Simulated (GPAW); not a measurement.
Runs of GPAW 26.7.0 on NaFeO3. Symmetry: Pm-3m, No. 221, cubic system. The conventional cell has a = 3.830 Å, b = 3.830 Å, c = 3.830 Å, α = 90.00°, β = 90.00°, γ = 90.00°. Around Fe (site symmetry m-3m) lie 6 O at 1.92 Å. Na (site symmetry m-3m) has 12 O at 2.71 Å as nearest neighbours. O (site symmetry 4/mmm) has 2 Fe at 1.92 Å as nearest neighbours. The cell comes from a database or a generator and needn't be the stable form of this composition.

```tsv
level	gap on the mesh (eV)	pressure (GPa)	moment (μB)	relaxed volume (Å³/atom)
PBEsol	none	-0.1	3.80	(b)
PBEsol+D3	none	-0.1	3.80	10.10
PBEsol+D3(BJ)	none	-0.3	3.77	9.99
PBEsol+D3(BJ)+ATM	none	-0.2	3.78	(a)
PBEsol+D4	none	-0.2	(c)	10.05
```

Alike in all rows: task relaxation of cell and atoms; potentials or basis PAW data sets generated in the run's folder for this functional, pw; spin collinear, ferromagnetic start; cell relaxed; k mesh 5 × 5 × 5; cutoff (eV) 800; smearing fermi-dirac 0.05 eV.

**Question.** Estimate the missing entries.

**Answer.** (a) 10.01; (b) 10.13; (c) 3.79.

Caveats: each step starts from the last one's moments, so a moment once lost doesn't come back; the real-space grid changes only in steps as the cell moves; a cell with one magnetic atom can't hold antiferromagnetic order, which such compounds often take; semilocal functionals often make such compounds metallic where correlation or magnetic order opens a gap, which also shifts bond lengths; pairwise dispersion overbinds metals, which lowers pressure and volume (some runs).

A k mesh can miss the band edges.

A gap of «none» marks a metal or a gap under the smearing width.

Not every run made on this cell is shown here.

Run times: 5 timed runs behind this (inputs of 5 atoms) needed 3.4 to 3.9 min of wall time each (median 3.5 min), on one thread of Intel Xeon Platinum 8259CL (Skylake/Cascade Lake). Among them: PBEsol+D3(BJ) cell relaxation, 3.4 min; PBEsol+D3 cell relaxation, 3.5 min; PBEsol+D4 cell relaxation, 3.5 min; PBEsol cell relaxation, 3.9 min. This isn't a like-for-like benchmark. The hosts were shared with other jobs, which can slow a run.
